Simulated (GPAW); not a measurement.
AlSn:

```
Sn Al
1.0
     4.19811    0.00000    0.00000
    -2.09905    3.63567    0.00000
     0.00000    0.00000    3.30685
Sn Al
1 1
Cartesian
  0.0000 2.4238 1.6534
  0.0000 0.0000 0.0000
```

The cell comes from a database or a generator and needn't be the stable form of this composition.

| Property | Result |
| --- | --- |
| Program | GPAW 26.7.0 |
| Task | relaxation of cell and atoms |
| Functional | PBEsol |
| Dispersion | D3(BJ) |
| Potentials or basis | PAW data sets generated in the run's folder for this functional |
| Cutoff | 600 eV |
| Basis | pw |
| k mesh | 6 × 6 × 7 |
| Occupations | fermi-dirac, width 0.05 eV |
| Spin | no spin polarisation |

At the start: pressure -4.3 GPa; volume 25.24 Å³/atom.

**Question.** How do energy, volume and symmetry change on relaxing?

**Answer.** Over 5 steps the energy falls by 34.7 meV/atom and the volume is 23.40 Å³/atom (-7.3 %); space group P-6m2 (No. 187, to 0.05 Å).

Step by step:
| step | energy change (eV) | largest force (eV/Å) | pressure (GPa) | volume (Å³) |
| --- | --- | --- | --- | --- |
| 1 | 0.0000 | 0.0000 | -4.33 | 50.47 |
| 2 | -0.0228 | 0.0000 | -3.62 | 49.74 |
| 3 | -0.0685 | 0.0000 | 0.54 | 46.45 |
| 4 | -0.0694 | 0.0000 | -0.09 | 46.85 |
| 5 | -0.0694 | 0.0000 | 0.00 | 46.80 |

Final structure:
```
Sn Al
1.0
     4.13140    0.00000    0.00000
    -2.06570    3.57790    0.00000
     0.00000    0.00000    3.16577
Sn Al
1 1
Cartesian
  0.0000 2.3853 1.5829
  0.0000 0.0000 0.0000
```

Caveat: the real-space grid changes only in steps as the cell moves; pairwise dispersion overbinds metals, which lowers pressure and volume.

Run time: the PBEsol+D3(BJ) cell relaxation behind this (2 atoms in its input) needed 85 s (wall time) on one thread of Intel Xeon Platinum 8259CL (Skylake/Cascade Lake). The host was shared, so the time is rough.
